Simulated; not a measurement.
# CH₇AlSi₂: a spread of methods and bases

How do the results and run time of CH₇AlSi₂ respond when the settings are drawn wide?

The runs use an electronic-structure code, Gaussian basis; the settings change from run to run.

## (1) The molecule

An earlier PBE0-D4 in a triple-zeta def2 set relaxation fixed the geometry.

SMILES `C[SiH]1[AlH][SiH2]1`, 11 atoms, charge 0, spin multiplicity 1.

Atoms are counted from 1 here; the program's logs count them from 0.

Bond lengths: C1–Si2 1.879 Å, C1–H5 1.092 Å, C1–H6 1.092 Å, C1–H7 1.091 Å, Si2–Al3 2.398 Å, Si2–Si4 2.328 Å, Si2–H8 1.506 Å, Al3–Si4 2.417 Å, Al3–H9 1.588 Å, Si4–H10 1.500 Å, Si4–H11 1.491 Å. Angles: Si2–C1–H5 110.4°, Si2–C1–H6 110.4°, Si2–C1–H7 110.3°, H5–C1–H6 108.7°, H5–C1–H7 108.5°, H6–C1–H7 108.5°, C1–Si2–Al3 145.3°, C1–Si2–Si4 131.3°, C1–Si2–H8 111.3°, Al3–Si2–Si4 61.5°, Al3–Si2–H8 93.3°, Si4–Si2–H8 101.6°, Si2–Al3–Si4 57.8°, Si2–Al3–H9 152.4°, Si4–Al3–H9 149.7°, Si2–Si4–Al3 60.7°, Si2–Si4–H10 107.4°, Si2–Si4–H11 128.9° and more.

## (2) PBEsol/cc-pVTZ-DK

Options: atoms shaken by 0.15 Å, D4 dispersion.

File in.yaml:

```yaml
crystal:
  periodic: [false, false, false]
  atoms:
    - {symbol: C, position_ang: [-1.496743, 1.462438, -0.451885]}
    - {symbol: Si, position_ang: [-0.530499, 0.027581, 0.385941]}
    - {symbol: Al, position_ang: [1.568884, -0.352507, 1.771222]}
    - {symbol: Si, position_ang: [0.987066, -1.506834, -0.822519]}
    - {symbol: H, position_ang: [-2.193007, 1.055414, -0.884173]}
    - {symbol: H, position_ang: [-2.182333, 2.029037, 0.799245]}
    - {symbol: H, position_ang: [-0.839216, 1.949850, -0.888243]}
    - {symbol: H, position_ang: [-1.423195, -1.064066, 0.892373]}
    - {symbol: H, position_ang: [2.639568, -0.423886, 2.654005]}
    - {symbol: H, position_ang: [2.322801, -0.605072, -1.654478]}
    - {symbol: H, position_ang: [0.477383, -2.569068, -1.471468]}
basis:
  gaussian: {orbitals: cc-pVTZ-DK}
hamiltonian: {xc: {name: PBEsol}, dispersion: d4}
output: {forces: true}
```

Launch:

```bash
> dft run in.yaml --threads 2 --pin off --events-out ev --progress --plain --max-ram 4352MiB
```

The program printed, shortened:

```text
Functional definition: PBEsol
  name "PBEsol"
  cite "Perdew et al., Phys. Rev. Lett. 100, 136406 (2008) doi:10.1103/PhysRevLett.100.136406"
  cite "Perdew, Burke & Ernzerhof, Phys. Rev. Lett. 77, 3865 (1996) doi:10.1103/PhysRevLett.77.3865"
  parent pbesol
[...]
1393 factors; their error is unknown
[...]
mean field -23482.21897459 eV, -862.9556304965 hartree, gradient 3.6e-5 eV, S^2 0.000000; 0 other end points of the search recorded, 0 dependent functions left out
[...]
reference -23482.21902702 eV, -862.9556324232 hartree; 27, 27 occupied and 203, 203 virtual orbitals, 1393 factors
Total energy: -23482.32728010 eV, -862.9596106506 hartree
Relativity: scalar
Atom 0 at    -1.496743     1.462438    -0.451885 Å, force    -0.020962    -0.524439    13.355460 eV/Å
Atom 1 at    -0.530499     0.027581     0.385941 Å, force     1.342106    -0.378545    -0.738262 eV/Å
Atom 2 at     1.568884    -0.352507     1.771222 Å, force    -4.191119    -0.736675    -4.307072 eV/Å
Atom 3 at     0.987066    -1.506834    -0.822519 Å, force     2.997020     5.358125     2.824060 eV/Å
Atom 4 at    -2.193007     1.055414    -0.884173 Å, force    -7.718507    -4.088550    -5.181834 eV/Å
Atom 5 at    -2.182333     2.029037     0.799245 Å, force     2.072508    -1.031345    -3.698533 eV/Å
Atom 6 at    -0.839216     1.949850    -0.888243 Å, force     5.749447     5.589095    -4.149344 eV/Å
Atom 7 at    -1.423195    -1.064066     0.892373 Å, force    -0.182150    -0.040491     0.307307 eV/Å
Atom 8 at     2.639568    -0.423886     2.654005 Å, force     3.096011     0.055619     2.635915 eV/Å
Atom 9 at     2.322801    -0.605072    -1.654478 Å, force    -1.924557    -1.314845     0.908465 eV/Å
Atom 10 at     0.477383    -2.569068    -1.471468 Å, force    -1.219798    -2.887949    -1.956162 eV/Å
Dipole moment:    -0.073180     0.253853     0.361147 e Å
```

Wall time 4.3 s (2 threads of Arm Neoverse V2, shared host).

Largest force 13.366 eV/Å, dipole 2.15 D.

## (3) HSE06/cc-pVTZ-DK

This run has atoms shaken by 0.03 Å, D3(BJ) dispersion, the search for lower states set to light.

File in.yaml:

```yaml
crystal:
  periodic: [false, false, false]
  atoms:
    - {symbol: C, position_ang: [-1.445830, 1.440383, -0.316895]}
    - {symbol: Si, position_ang: [-0.411933, 0.022377, 0.379450]}
    - {symbol: Al, position_ang: [1.596746, -0.561602, 1.407031]}
    - {symbol: Si, position_ang: [1.087842, -1.403515, -0.727182]}
    - {symbol: H, position_ang: [-2.217478, 1.049946, -1.026070]}
    - {symbol: H, position_ang: [-1.952091, 1.947550, 0.451272]}
    - {symbol: H, position_ang: [-0.908249, 2.076469, -0.933693]}
    - {symbol: H, position_ang: [-1.254117, -0.936580, 1.112507]}
    - {symbol: H, position_ang: [2.655625, -0.392586, 2.649707]}
    - {symbol: H, position_ang: [2.044198, -0.489492, -1.528364]}
    - {symbol: H, position_ang: [0.888699, -2.684052, -1.482343]}
basis:
  gaussian: {orbitals: cc-pVTZ-DK}
hamiltonian: {xc: {name: HSE06}, dispersion: d3bj}
scf: {lower_state_search: light}
output: {forces: true}
```

Same command.

The program printed, shortened:

```text
Functional definition: HSE06
  name "HSE06"
  cite "Heyd, Scuseria & Ernzerhof, J. Chem. Phys. 118, 8207 (2003) doi:10.1063/1.1564060"
  cite "Krukau, Vydrov, Izmaylov & Scuseria, J. Chem. Phys. 125, 224106 (2006) doi:10.1063/1.2404663"
  cite "Heyd & Scuseria, J. Chem. Phys. 120, 7274 (2004) doi:10.1063/1.1668634"
  cite "Ernzerhof & Perdew, J. Chem. Phys. 109, 3313 (1998) doi:10.1063/1.476928"
  cite "Perdew, Burke & Ernzerhof, Phys. Rev. Lett. 77, 3865 (1996) doi:10.1103/PhysRevLett.77.3865"
  parent pbe
[...]
  # The whole range is PBE's own exchange, as in plane waves. The composition of these papers is wPBEh.
[...]
1451 factors; their error is unknown
133 factors; integrals over basis functions are off by at most 5.3e-7 eV
[...]
Atom 1 at    -0.411933     0.022377     0.379450 Å, force    -0.279106     0.550566    -0.864134 eV/Å
Atom 2 at     1.596746    -0.561602     1.407031 Å, force     1.162375     0.147164     1.250871 eV/Å
Atom 3 at     1.087842    -1.403515    -0.727182 Å, force     0.243686     0.097775    -0.762847 eV/Å
Atom 4 at    -2.217478     1.049946    -1.026070 Å, force     0.355751    -0.077147     0.698957 eV/Å
Atom 5 at    -1.952091     1.947550     0.451272 Å, force    -0.589510     0.884932     1.056007 eV/Å
Atom 6 at    -0.908249     2.076469    -0.933693 Å, force     1.414309     1.487562    -0.804571 eV/Å
Atom 7 at    -1.254117    -0.936580     1.112507 Å, force    -0.349336    -0.392426     0.314798 eV/Å
Atom 8 at     2.655625    -0.392586     2.649707 Å, force    -0.381236    -0.090755    -0.437041 eV/Å
Atom 9 at     2.044198    -0.489492    -1.528364 Å, force    -0.389040    -0.363707     0.337042 eV/Å
Atom 10 at     0.888699    -2.684052    -1.482343 Å, force    -0.035950     0.131313     0.041827 eV/Å
Dipole moment:    -0.121212     0.167947     0.062290 e Å
```

Wall time 7.5 s (2 threads of Arm Neoverse V2, shared host); peak memory 0.69 GiB.

Largest force 2.768 eV/Å, dipole 1.04 D.

## (4) B3LYP/cc-pVDZ

Options: unrestricted orbitals, coordinates scaled by 1.25, relativity set to none.

File in.yaml:

```yaml
crystal:
  periodic: [false, false, false]
  atoms:
    - {symbol: C, position_ang: [-1.843319, 1.762250, -0.433177]}
    - {symbol: Si, position_ang: [-0.505859, 0.020711, 0.398674]}
    - {symbol: Al, position_ang: [2.044451, -0.667699, 1.815522]}
    - {symbol: Si, position_ang: [1.386225, -1.747161, -0.927994]}
    - {symbol: H, position_ang: [-2.842764, 1.261043, -1.216571]}
    - {symbol: H, position_ang: [-2.404206, 2.465119, 0.594030]}
    - {symbol: H, position_ang: [-1.091692, 2.617888, -1.183535]}
    - {symbol: H, position_ang: [-1.522350, -1.201297, 1.407182]}
    - {symbol: H, position_ang: [3.273804, -0.573327, 3.371125]}
    - {symbol: H, position_ang: [2.530820, -0.673139, -1.953396]}
    - {symbol: H, position_ang: [1.056641, -3.335765, -1.845983]}
basis:
  gaussian: {orbitals: cc-pVDZ}
magnetization: {spin_polarized: true, initial_magnetization: 0}
hamiltonian: {xc: {name: B3LYP}, pseudopotentials: {relativity: none}}
```

Launched as before.

The program printed, shortened:

```text
Functional definition: B3LYP
  name "B3LYP"
  cite "Stephens, Devlin, Chabalowski & Frisch, J. Phys. Chem. 98, 11623 (1994) doi:10.1021/j100096a001"
  cite "Becke, Phys. Rev. A 38, 3098 (1988) doi:10.1103/PhysRevA.38.3098"
  cite "Lee, Yang & Parr, Phys. Rev. B 37, 785 (1988) doi:10.1103/PhysRevB.37.785"
  cite "Vosko, Wilk & Nusair, Can. J. Phys. 58, 1200 (1980) doi:10.1139/p80-159"
[...]
991 factors; integrals over basis functions are off by at most 1.1e-3 eV
[...]
mean field -23496.34032749 eV, -863.4745806436 hartree, gradient 3.6e-5 eV, S^2 0.000000; 2 other end points of the search recorded, 0 dependent functions left out
reference -23496.34067873 eV, -863.4745935516 hartree; 27, 27 occupied and 76, 76 virtual orbitals, 991 factors
Total energy: -23496.34067873 eV, -863.4745935516 hartree
```

It took 4.1 s on 2 threads of Arm Neoverse V2, shared host.

⟨S²⟩ 0.000.

## (5) MP2/6-31++G**

Options: correlated electrons set to outside_noble_gas.

File in.yaml:

```yaml
crystal:
  periodic: [false, false, false]
  atoms:
    - {symbol: C, position_ang: [-1.474655, 1.409800, -0.346542]}
    - {symbol: Si, position_ang: [-0.404687, 0.016569, 0.318939]}
    - {symbol: Al, position_ang: [1.635561, -0.534160, 1.452418]}
    - {symbol: Si, position_ang: [1.108980, -1.397728, -0.742395]}
    - {symbol: H, position_ang: [-2.274211, 1.008834, -0.973257]}
    - {symbol: H, position_ang: [-1.923365, 1.972095, 0.475224]}
    - {symbol: H, position_ang: [-0.873354, 2.094311, -0.946828]}
    - {symbol: H, position_ang: [-1.217880, -0.961038, 1.125746]}
    - {symbol: H, position_ang: [2.619043, -0.458662, 2.696900]}
    - {symbol: H, position_ang: [2.024656, -0.538511, -1.562717]}
    - {symbol: H, position_ang: [0.845313, -2.668612, -1.476787]}
basis:
  gaussian: {orbitals: "6-31++G**"}
hamiltonian: {xc: {name: HF}}
correlation: {method: mp2, electrons: outside_noble_gas}
output: {forces: true}
```

The command is unchanged.

The program printed, shortened:

```text
Functional definition: HF
  name "HF"
  cite "Fock, Z. Phys. 61, 126 (1930) doi:10.1007/BF01340294"
  parent pbe
[...]
1130 factors; integrals over basis functions are off by at most 1.1e-3 eV
[...]
mean field -23446.15889717 eV, -861.6304470936 hartree, gradient 7.4e-6 eV, S^2 0.000000; 0 other end points of the search recorded, 0 dependent functions left out
16 core orbitals not correlated: weight in the atoms' cores, before any rotation towards them, 1.000 or more for the frozen orbitals, at most 0.000 for the correlated occupied ones
reference -23446.15889717 eV, -861.6304470936 hartree; 11, 11 occupied and 103, 103 virtual orbitals, 1130 factors
second order -10.74279919 eV of doubles, -0.00000000 eV of singles
[...]
Total energy: -23456.90169636 eV, -862.0252376823 hartree
Atom 0 at    -1.474655     1.409800    -0.346542 Å, force    -0.111487     0.152659    -0.074372 eV/Å
Atom 1 at    -0.404687     0.016569     0.318939 Å, force    -0.107322    -0.268594     0.193016 eV/Å
Atom 2 at     1.635561    -0.534160     1.452418 Å, force     0.217312     0.032048     0.261355 eV/Å
Atom 3 at     1.108980    -1.397728    -0.742395 Å, force     0.142835    -0.113709    -0.369879 eV/Å
Atom 4 at    -2.274211     1.008834    -0.973257 Å, force     0.040197     0.053353     0.033153 eV/Å
Atom 5 at    -1.923365     1.972095     0.475224 Å, force     0.017142    -0.015895    -0.070764 eV/Å
Atom 6 at    -0.873354     2.094311    -0.946828 Å, force    -0.056363    -0.023661     0.033317 eV/Å
Atom 7 at    -1.217880    -0.961038     1.125746 Å, force     0.044765     0.130193    -0.119996 eV/Å
Atom 8 at     2.619043    -0.458662     2.696900 Å, force    -0.082101    -0.011090    -0.101647 eV/Å
Atom 9 at     2.024656    -0.538511    -1.562717 Å, force    -0.131455    -0.110636     0.075364 eV/Å
Atom 10 at     0.845313    -2.668612    -1.476787 Å, force     0.026477     0.175331     0.140454 eV/Å
Dipole moment:    -0.035539     0.177810     0.110488 e Å
```

Wall time 3.4 s (2 threads of Arm Neoverse V2, shared host).

Largest force 0.412 eV/Å, dipole 1.02 D.

## (6) rPW86-PBE/def2-SVP

This run has atoms shaken by 0.03 Å.

File in.yaml:

```yaml
crystal:
  periodic: [false, false, false]
  atoms:
    - {symbol: C, position_ang: [-1.420524, 1.455240, -0.312125]}
    - {symbol: Si, position_ang: [-0.454794, 0.001063, 0.286761]}
    - {symbol: Al, position_ang: [1.650703, -0.516554, 1.406704]}
    - {symbol: Si, position_ang: [1.069813, -1.399876, -0.756997]}
    - {symbol: H, position_ang: [-2.246936, 0.999330, -1.004279]}
    - {symbol: H, position_ang: [-1.922655, 1.932293, 0.434465]}
    - {symbol: H, position_ang: [-0.910739, 2.109063, -0.996937]}
    - {symbol: H, position_ang: [-1.189067, -0.973811, 1.157048]}
    - {symbol: H, position_ang: [2.602746, -0.472456, 2.705735]}
    - {symbol: H, position_ang: [2.072330, -0.564024, -1.543361]}
    - {symbol: H, position_ang: [0.825110, -2.663591, -1.487057]}
basis:
  gaussian: {orbitals: def2-SVP}
hamiltonian: {xc: {name: rPW86-PBE}}
output: {forces: true}
```

Launched as before.

The program printed, shortened:

```text
Functional definition: rPW86-PBE
  name "rPW86-PBE"
  cite "Murray, Lee & Langreth, J. Chem. Theory Comput. 5, 2754 (2009) doi:10.1021/ct900365q"
  cite "Perdew, Burke & Ernzerhof, Phys. Rev. Lett. 77, 3865 (1996) doi:10.1103/PhysRevLett.77.3865"
  parent pbe
[...]
1149 factors; their error is unknown
[...]
mean field -23520.12045082 eV, -864.3484840576 hartree, gradient 3.2e-5 eV, S^2 0.000000; 0 other end points of the search recorded, 0 dependent functions left out
[...]
reference -23520.12057345 eV, -864.3484885639 hartree; 27, 27 occupied and 76, 76 virtual orbitals, 1149 factors
Total energy: -23520.12057345 eV, -864.3484885639 hartree
Atom 0 at    -1.420524     1.455240    -0.312125 Å, force    -1.036948    -2.734023    -3.699731 eV/Å
Atom 1 at    -0.454794     0.001063     0.286761 Å, force     1.218250    -0.099627     0.460552 eV/Å
Atom 2 at     1.650703    -0.516554     1.406704 Å, force    -0.106903     0.016119     0.335438 eV/Å
Atom 3 at     1.069813    -1.399876    -0.756997 Å, force     0.444962     0.082627    -0.056268 eV/Å
Atom 4 at    -2.246936     0.999330    -1.004279 Å, force     0.865193     0.553198     0.936099 eV/Å
Atom 5 at    -1.922655     1.932293     0.434465 Å, force    -1.555387     1.930789     2.641851 eV/Å
Atom 6 at    -0.910739     2.109063    -0.996937 Å, force     0.803599     0.753193    -0.248107 eV/Å
Atom 7 at    -1.189067    -0.973811     1.157048 Å, force    -0.374130    -0.088058     0.109784 eV/Å
Atom 8 at     2.602746    -0.472456     2.705735 Å, force    -0.010486    -0.002015    -0.146695 eV/Å
Atom 9 at     2.072330    -0.564024    -1.543361 Å, force    -0.164330     0.001318    -0.031108 eV/Å
Atom 10 at     0.825110    -2.663591    -1.487057 Å, force    -0.083821    -0.413521    -0.301816 eV/Å
Dipole moment:    -0.142560     0.230706     0.018995 e Å
```

It took 4.5 s on 2 threads of Arm Neoverse V2, shared host.

Largest force 4.716 eV/Å, dipole 1.31 D.

(Part 1 of 2 ends here.)
